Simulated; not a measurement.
# Ge₂H₂ (singlet): correlated methods under varied settings at a displaced geometry (v2)

What do other methods and options give for Ge₂H₂ (singlet) at this geometry, and how long do they take?

Computed with an electronic-structure code, Gaussian basis. Level: the settings change from run to run.

16 further runs of the same task are left out: 6 that didn't finish, 10 set aside as unsound or not needed.

## 1. The system

The geometry is a PBE0/def2-TZVP stationary point (not a proven minimum) with its atoms shifted at random (size 0.100 Å). No spin-orbit coupling is included. The filled d shell of Ge may be among the frozen orbitals whatever the setting's name suggests; the logs give the count.

4 atoms, charge 0, spin multiplicity 1.

Atoms are counted from 1 here; the program's logs count them from 0.

Bond lengths: Ge1–Ge2 2.284 Å, Ge1–H3 1.523 Å, Ge1–H4 1.616 Å. Angles: Ge2–Ge1–H3 124.8°, Ge2–Ge1–H4 124.0°, H3–Ge1–H4 110.6°.

## 2. CCSDT(Q) on RHF/cc-pVDZ

in.yaml reads:

```yaml
crystal:
  periodic: [false, false, false]
  atoms:
    - {symbol: Ge, position_ang: [0.081948, -0.003422, 1.110994]}
    - {symbol: Ge, position_ang: [-0.082926, 0.004952, -1.166577]}
    - {symbol: H, position_ang: [-0.006306, 1.234597, 1.993760]}
    - {symbol: H, position_ang: [0.076803, -1.344811, 2.011974]}
basis:
  gaussian: {orbitals: cc-pVDZ}
magnetization: {spin_polarized: false}
correlation: {method: ccsdt_q, electrons: outside_noble_gas}
scf: {lower_state_search: off}
```

Started as:

```console
$ dft run in.yaml --threads 1 --pin off --events-out ev --progress --plain --max-ram 2393MiB
```

The program printed, cut to the lines that bear on the results:

```text
Functional definition: HF
  name "HF"
  cite "Fock, Z. Phys. 61, 126 (1930) doi:10.1007/BF01340294"
  parent pbe
[...]
1268 factors; integrals over basis functions are off by at most 1.7e-7 eV
[...]
mean field -112975.35415556 eV, -4151.7676877714 hartree, gradient 1.5e-6 eV, S^2 0.000000; 0 other end points of the search recorded, 0 dependent functions left out
28 core orbitals not correlated: weight in the atoms' cores, before any rotation towards them, 0.999 or more for the frozen orbitals, at most 0.000 for the correlated occupied ones
reference -112975.35415556 eV, -4151.7676877714 hartree; 5, 5 occupied and 31, 31 virtual orbitals, 1268 factors
second order -4.39148625 eV of doubles, -0.00000000 eV of singles
cycle   1  -5.05344511 eV  change   -6.6e-1 eV  update   9.8e-2
[...]
cycle  18  -5.65043413 eV  change    4.4e-7 eV  update   3.9e-7
perturbative correction -0.01729548 eV, -0.0006355972 hartree
Total energy: -112981.02188517 eV, -4151.9759729930 hartree
Checks for a lower state left out: stability, starts, cluster_reference, orbital_swaps, neighbouring_geometries, increment
```

It took 7.5 s on 1 thread of Arm Neoverse V2, shared host.

From the report: correlation -5.6677 eV; T1 0.020; largest double amplitude 0.20.

## 3. MP2 on RHF/STO-3G

Changes to in.yaml since step 2:

```diff
@@ -8,5 +8,4 @@
 basis:
-  gaussian: {orbitals: cc-pVDZ}
+  gaussian: {orbitals: STO-3G}
 magnetization: {spin_polarized: false}
-correlation: {method: ccsdt_q, electrons: outside_noble_gas}
-scf: {lower_state_search: off}
+correlation: {method: mp2, electrons: valence}
```

Same command.

The program printed:

```text
Functional definition: HF
  name "HF"
  cite "Fock, Z. Phys. 61, 126 (1930) doi:10.1007/BF01340294"
  parent pbe
  exchange = exact_x
  correlation = 0
375 factors; integrals over basis functions are off by at most 2.1e-5 eV
mean field evaluation 1: about -111690.0279 eV, gradient 7.3e0 eV
mean field evaluation 2: about -111690.0345 eV, gradient 7.3e0 eV
mean field evaluation 4: about -111690.3944 eV, gradient 1.1e0 eV
mean field evaluation 8: about -111690.4039 eV, gradient 1.3e-6 eV
mean field -111690.40389309 eV, -4104.5466365961 hartree, gradient 1.3e-6 eV, S^2 0.000000; 0 other end points of the search recorded, 0 dependent functions left out; unrestricted orbitals would lower it
18 core orbitals not correlated: weight in the atoms' cores, before any rotation towards them, 1.000 or more for the frozen orbitals, at most 0.000 for the correlated occupied ones
reference -111690.40389309 eV, -4104.5466365961 hartree; 15, 15 occupied and 5, 5 virtual orbitals, 375 factors
second order -2.25131230 eV of doubles, -0.00000000 eV of singles
Total energy: -111692.65520539 eV, -4104.6293707972 hartree
```

Run time: 0.33 s. Hardware: 1 thread of Arm Neoverse V2, shared host.

## 4. MP2 on RHF/cc-pVDZ

Changes to in.yaml since step 3:

```diff
@@ -8,4 +8,4 @@
 basis:
-  gaussian: {orbitals: STO-3G}
+  gaussian: {orbitals: cc-pVDZ}
 magnetization: {spin_polarized: false}
-correlation: {method: mp2, electrons: valence}
+correlation: {method: mp2, electrons: all}
```

Launched as before.

The program printed:

```text
Functional definition: HF
  name "HF"
  cite "Fock, Z. Phys. 61, 126 (1930) doi:10.1007/BF01340294"
  parent pbe
  exchange = exact_x
  correlation = 0
742 factors; integrals over basis functions are off by at most 1.3e-3 eV
mean field evaluation 1: about -112974.5229 eV, gradient 1.0e1 eV
mean field evaluation 2: about -112974.5255 eV, gradient 1.0e1 eV
mean field evaluation 4: about -112975.3308 eV, gradient 1.6e0 eV
mean field evaluation 8: about -112975.3540 eV, gradient 6.4e-4 eV
mean field -112975.35402519 eV, -4151.7676829803 hartree, gradient 2.3e-6 eV, S^2 0.000000; 0 other end points of the search recorded, 0 dependent functions left out; unrestricted orbitals would lower it
reference -112975.35402519 eV, -4151.7676829803 hartree; 33, 33 occupied and 31, 31 virtual orbitals, 742 factors
second order -5.95845294 eV of doubles, -0.00000000 eV of singles
Total energy: -112981.31247813 eV, -4151.9866520871 hartree
```

It took 1.2 s on 1 thread of Arm Neoverse V2, shared host.

## 5. CCSD(T) on RHF/cc-pVDZ

Changes to in.yaml since step 4:

```diff
@@ -10,2 +10,4 @@
 magnetization: {spin_polarized: false}
-correlation: {method: mp2, electrons: all}
+correlation: {method: ccsd_t, electrons: valence}
+accuracy: high
+output: {forces: true}
```

Launched as before.

The program printed, cut to the lines that bear on the results:

```text
Functional definition: HF
  name "HF"
  cite "Fock, Z. Phys. 61, 126 (1930) doi:10.1007/BF01340294"
  parent pbe
[...]
1325 factors; integrals over basis functions are off by at most 4.4e-9 eV
[...]
mean field -112975.35415585 eV, -4151.7676877819 hartree, gradient 2.5e-8 eV, S^2 0.000000; 1 other end points of the search recorded, 0 dependent functions left out; unrestricted orbitals would lower it
determinant -112975.35415585 eV, -4151.7676877819 hartree, with singles and doubles -112981.74571126 eV, -4152.0025731111 hartree
determinant -112972.73733970 eV, -4151.6715215622 hartree, with singles and doubles -112978.72477380 eV, -4151.8915557070 hartree
18 core orbitals not correlated: weight in the atoms' cores, before any rotation towards them, 1.000 or more for the frozen orbitals, at most 0.000 for the correlated occupied ones
reference -112975.35415585 eV, -4151.7676877819 hartree; 15, 15 occupied and 31, 31 virtual orbitals, 1325 factors
second order -5.43166208 eV of doubles, -0.00000000 eV of singles
cycle   1  -6.39116231 eV  change    3.9e-4 eV  update   6.6e-4
[...]
cycle  21  -6.39119810 eV  change   -1.5e-9 eV  update   3.4e-9
perturbative correction -0.28505962 eV, -0.0104757477 hartree
[...]
Total energy: -112982.03041356 eV, -4152.0130357275 hartree
Atom 0 at     0.081948    -0.003422     1.110994 Å, force    -0.026865    -1.097319     1.131901 eV/Å
Atom 1 at    -0.082926     0.004952    -1.166577 Å, force    -0.027190    -0.010540    -0.759943 eV/Å
Atom 2 at    -0.006306     1.234597     1.993760 Å, force     0.018999     0.237860     0.203634 eV/Å
Atom 3 at     0.076803    -1.344811     2.011974 Å, force     0.035056     0.869998    -0.575591 eV/Å
Dipole moment:    -0.013353     0.021339    -0.063661 e Å
```

Run time: 18 s. Hardware: 1 thread of Arm Neoverse V2, shared host; peak memory 0.29 GiB.

From the report: correlation -6.6763 eV; T1 0.012; largest double amplitude 0.17.

## 6. MRCISD+Q(relaxed)(2,4)/STO-3G

Changes to in.yaml since step 5:

```diff
@@ -8,6 +8,4 @@
 basis:
-  gaussian: {orbitals: cc-pVDZ}
-magnetization: {spin_polarized: false}
-correlation: {method: ccsd_t, electrons: valence}
+  gaussian: {orbitals: STO-3G}
+correlation: {method: fic_mrcisd_q_relaxed, electrons: valence, active_space: {window: {electrons: 2, orbitals: 4}, states: [{multiplicity: 1, weights: [1, 1, 1]}], root: 0}}
 accuracy: high
-output: {forces: true}
```

Same command.

The program printed, cut to the lines that bear on the results:

```text
Functional definition: HF
  name "HF"
  cite "Fock, Z. Phys. 61, 126 (1930) doi:10.1007/BF01340294"
  parent pbe
[...]
500 factors; integrals over basis functions are off by at most 6.0e-9 eV
[...]
mean field -111690.40408327 eV, -4104.5466435852 hartree, gradient 8.2e-9 eV, S^2 0.000000; 0 other end points of the search recorded, 0 dependent functions left out; unrestricted orbitals would lower it
reference -111690.40408327 eV, -4104.5466435852 hartree; 33, 33 occupied and 5, 5 virtual orbitals, 500 factors
state -111691.33507563 eV, -4104.5808569234 hartree
state -111690.44297826 eV, -4104.5480729497 hartree
state -111686.11204964 eV, -4104.3889142587 hartree
contracted CI cycle   1: correlation 0.00000000 eV, 0.0000000000 hartree, residual 7.99e0 eV
contracted CI cycle   2: correlation -1.96316004 eV, -0.0721448007 hartree, residual 2.19e0 eV
[...]
contracted CI cycle  48: correlation -2.28195067 eV, -0.0838601404 hartree, residual 1.49e-4 eV
contracted CI cycle  49: correlation -2.28195067 eV, -0.0838601404 hartree, residual 2.78e-4 eV
contracted CI cycle  50: correlation -2.28195067 eV, -0.0838601404 hartree, residual 1.21e-4 eV
contracted CI cycle  51: correlation -2.28195067 eV, -0.0838601404 hartree, residual 6.32e-5 eV
contracted CI cycle  52: correlation -2.28195067 eV, -0.0838601404 hartree, residual 1.29e-4 eV
contracted CI cycle  53: correlation -2.28195067 eV, -0.0838601404 hartree, residual 3.88e-5 eV
contracted CI cycle  54: correlation -2.28195067 eV, -0.0838601404 hartree, residual 2.36e-5 eV
contracted CI cycle  55: correlation -2.28195067 eV, -0.0838601404 hartree, residual 1.71e-5 eV
contracted CI cycle  56: correlation -2.28195067 eV, -0.0838601404 hartree, residual 1.14e-5 eV
state -111686.11204964 eV, -4104.3889142587 hartree; corrected -111688.71306660 eV, -4104.4844998687 hartree
Total energy: -111693.67064197 eV, -4104.6666874033 hartree
```

Run time: 2.1 s. Hardware: 1 thread of Arm Neoverse V2, shared host.

From the report: 16 determinants; active occupations (of the averaged states) 0.95, 0.90, 0.14, 0.01.

## 7. CISD/STO-3G

Changes to in.yaml since step 6:

```diff
@@ -9,3 +9,2 @@
   gaussian: {orbitals: STO-3G}
-correlation: {method: fic_mrcisd_q_relaxed, electrons: valence, active_space: {window: {electrons: 2, orbitals: 4}, states: [{multiplicity: 1, weights: [1, 1, 1]}], root: 0}}
-accuracy: high
+correlation: {active_space: {ras: {orbitals: [5, 0, 5], electrons: 10, max_holes: 2, max_particles: 2}, fixed_orbitals: true}}
```

Launched as before.

The program printed:

```text
Functional definition: HF
  name "HF"
  cite "Fock, Z. Phys. 61, 126 (1930) doi:10.1007/BF01340294"
  parent pbe
  exchange = exact_x
  correlation = 0
375 factors; integrals over basis functions are off by at most 2.1e-5 eV
mean field evaluation 1: about -111690.0279 eV, gradient 7.3e0 eV
mean field evaluation 2: about -111690.0345 eV, gradient 7.3e0 eV
mean field evaluation 4: about -111690.3944 eV, gradient 1.1e0 eV
mean field evaluation 8: about -111690.4039 eV, gradient 1.3e-6 eV
mean field -111690.40389309 eV, -4104.5466365961 hartree, gradient 1.3e-6 eV, S^2 0.000000; 0 other end points of the search recorded, 0 dependent functions left out
reference -111690.40389309 eV, -4104.5466365961 hartree; 33, 33 occupied and 5, 5 virtual orbitals, 375 factors
state -111692.69053575 eV, -4104.6306691641 hartree
Total energy: -111692.69053575 eV, -4104.6306691641 hartree
```

Run time: 0.24 s. Hardware: 1 thread of Arm Neoverse V2, shared host.

From the report: 876 determinants.

## 8. BCCD on RHF/STO-3G

Changes to in.yaml since step 7:

```diff
@@ -9,2 +9,4 @@
   gaussian: {orbitals: STO-3G}
-correlation: {active_space: {ras: {orbitals: [5, 0, 5], electrons: 10, max_holes: 2, max_particles: 2}, fixed_orbitals: true}}
+magnetization: {spin_polarized: false}
+correlation: {method: bccd, electrons: outside_noble_gas}
+output: {forces: true}
```

The command is unchanged.

The program printed, cut to the lines that bear on the results:

```text
Functional definition: HF
  name "HF"
  cite "Fock, Z. Phys. 61, 126 (1930) doi:10.1007/BF01340294"
  parent pbe
[...]
375 factors; integrals over basis functions are off by at most 2.1e-5 eV
[...]
mean field -111690.40389309 eV, -4104.5466365961 hartree, gradient 1.3e-6 eV, S^2 0.000000; 0 other end points of the search recorded, 0 dependent functions left out; unrestricted orbitals would lower it
[...]
28 core orbitals not correlated, not the lowest: weight in the atoms' cores, before any rotation towards them, 0.950 or more for the frozen orbitals, at most 0.086 for the correlated occupied ones
reference -111690.40389309 eV, -4104.5466365961 hartree; 5, 5 occupied and 5, 5 virtual orbitals, 375 factors
second order -2.09606180 eV of doubles, -0.00000000 eV of singles
cycle   1  -2.65989698 eV  change   -5.6e-1 eV  update   9.2e-2
[...]
cycle  13  -3.06147529 eV  change   -4.1e-8 eV  update   1.3e-6
[...]
Total energy: -111693.46536838 eV, -4104.6591437378 hartree
Atom 0 at     0.081948    -0.003422     1.110994 Å, force    -0.270204    -0.883648     0.364391 eV/Å
Atom 1 at    -0.082926     0.004952    -1.166577 Å, force     0.142860    -0.020864     1.734897 eV/Å
Atom 2 at    -0.006306     1.234597     1.993760 Å, force     0.103585    -1.188516    -0.754581 eV/Å
Atom 3 at     0.076803    -1.344811     2.011974 Å, force     0.023759     2.093028    -1.344706 eV/Å
Dipole moment:    -0.008571     0.007695    -0.097013 e Å
```

Wall time 0.72 s (1 thread of Arm Neoverse V2, shared host).

From the report: correlation -3.0615 eV; largest double amplitude 0.30.

## 9. CCSD(T) on RHF/def2-SVP

Changes to in.yaml since step 8:

```diff
@@ -8,5 +8,4 @@
 basis:
-  gaussian: {orbitals: STO-3G}
+  gaussian: {orbitals: def2-SVP}
 magnetization: {spin_polarized: false}
-correlation: {method: bccd, electrons: outside_noble_gas}
-output: {forces: true}
+correlation: {method: ccsd_t, electrons: outside_noble_gas}
```

Launched as before.

The program printed, cut to the lines that bear on the results:

```text
Functional definition: HF
  name "HF"
  cite "Fock, Z. Phys. 61, 126 (1930) doi:10.1007/BF01340294"
  parent pbe
[...]
735 factors; integrals over basis functions are off by at most 1.2e-3 eV
[...]
mean field -112962.72439699 eV, -4151.3035527049 hartree, gradient 2.4e-6 eV, S^2 0.000000; 1 other end points of the search recorded, 0 dependent functions left out; unrestricted orbitals would lower it
determinant -112962.72439699 eV, -4151.3035527049 hartree, with singles and doubles -112968.17680123 eV, -4151.5039248647 hartree
determinant -112960.09919991 eV, -4151.2070784913 hartree, with singles and doubles -112965.14944865 eV, -4151.3926717095 hartree
28 core orbitals not correlated: weight in the atoms' cores, before any rotation towards them, 1.000 or more for the frozen orbitals, at most 0.000 for the correlated occupied ones
reference -112962.72439699 eV, -4151.3035527049 hartree; 5, 5 occupied and 41, 41 virtual orbitals, 735 factors
second order -4.44048356 eV of doubles, -0.00000000 eV of singles
cycle   1  -5.42824673 eV  change   -9.9e-2 eV  update   1.1e-2
[...]
cycle   8  -5.43155144 eV  change   -6.7e-7 eV  update   6.9e-6
perturbative correction -0.22911774 eV, -0.0084199217 hartree
Total energy: -112968.38506617 eV, -4151.5115784603 hartree
```

Run time: 2.4 s. Hardware: 1 thread of Arm Neoverse V2, shared host.

From the report: correlation -5.6607 eV; T1 0.019; largest double amplitude 0.18.

## 10. CCSD/cc-pVDZ

Changes to in.yaml since step 9:

```diff
@@ -8,4 +8,6 @@
 basis:
-  gaussian: {orbitals: def2-SVP}
+  gaussian: {orbitals: cc-pVDZ}
 magnetization: {spin_polarized: false}
-correlation: {method: ccsd_t, electrons: outside_noble_gas}
+hamiltonian: {xc: {name: PBE0}, pseudopotentials: {relativity: none}}
+correlation: {method: ccsd, electrons: all}
+output: {forces: true}
```

Same command.

The program printed, cut to the lines that bear on the results:

```text
Functional definition: PBE0
  name "PBE0"
  cite "Adamo & Barone, J. Chem. Phys. 110, 6158 (1999) doi:10.1063/1.478522"
  cite "Perdew, Burke & Ernzerhof, Phys. Rev. Lett. 77, 3865 (1996) doi:10.1103/PhysRevLett.77.3865"
  parent pbe
[...]
742 factors; integrals over basis functions are off by at most 1.3e-3 eV
[...]
mean field -113051.23040445 eV, -4154.5560884872 hartree, gradient 6.1e-6 eV, S^2 0.000000; 0 other end points of the search recorded, 0 dependent functions left out; unrestricted orbitals would lower it
reference -112974.80651013 eV, -4151.7475621729 hartree; 33, 33 occupied and 31, 31 virtual orbitals, 742 factors
second order -6.49665616 eV of doubles, -0.45553583 eV of singles
cycle   1  -6.98691535 eV  change   -4.9e-2 eV  update   8.8e-2
[...]
cycle  14  -7.37735406 eV  change    3.6e-7 eV  update   7.6e-7
[...]
Total energy: -112982.18386419 eV, -4152.0186749341 hartree
Atom 0 at     0.081948    -0.003422     1.110994 Å, force    -0.056129    -1.114721     0.985353 eV/Å
Atom 1 at    -0.082926     0.004952    -1.166577 Å, force    -0.008718    -0.011159    -0.546639 eV/Å
Atom 2 at    -0.006306     1.234597     1.993760 Å, force     0.025557     0.206786     0.175286 eV/Å
Atom 3 at     0.076803    -1.344811     2.011974 Å, force     0.039290     0.919094    -0.614000 eV/Å
Dipole moment:    -0.012462     0.021957    -0.059777 e Å
```

It took 25 s on 1 thread of Arm Neoverse V2, shared host; peak memory 0.32 GiB.

From the report: correlation -7.3774 eV; T1 0.008; largest double amplitude 0.17. The orbitals are Kohn-Sham ones, so correlation energy and T1 don't compare with those on Hartree-Fock orbitals.

## 11. All runs side by side

| level | correlated | functions | energy (eV) | time |
| --- | --- | --- | --- | --- |
| CCSDT(Q) on RHF/cc-pVDZ | outside noble gas | 64 | -112981.0219 | 7.5 s |
| MP2 on RHF/STO-3G | valence | 38 | -111692.6552 | 0.33 s |
| MP2 on RHF/cc-pVDZ | all | 64 | -112981.3125 | 1.2 s |
| CCSD(T) on RHF/cc-pVDZ | valence | 64 | -112982.0304 | 18 s |
| MRCISD+Q(relaxed)(2,4)/STO-3G (lowest root of an average) | valence | 38 | -111693.6706 | 2.1 s |
| CISD/STO-3G | outside noble gas | 38 | -111692.6905 | 0.24 s |
| BCCD on RHF/STO-3G | outside noble gas | 38 | -111693.4654 | 0.72 s |
| CCSD(T) on RHF/def2-SVP | outside noble gas | 74 | -112968.3851 | 2.4 s |
| CCSD/cc-pVDZ (on PBE0 orbitals) | all | 64 | -112982.1839 | 25 s |

## 12. What came out

```
quantity                                  value
    runs                                      9
quickest                    CISD/STO-3G, 0.24 s
 slowest  CCSD/cc-pVDZ (on PBE0 orbitals), 25 s
```

**Reading.** Total energies in different bases, with other cores or another treatment of relativity can't be set against each other. CCSD/cc-pVDZ (on PBE0 orbitals) took 102 times as long as CISD/STO-3G; the jobs differ in more than the method.
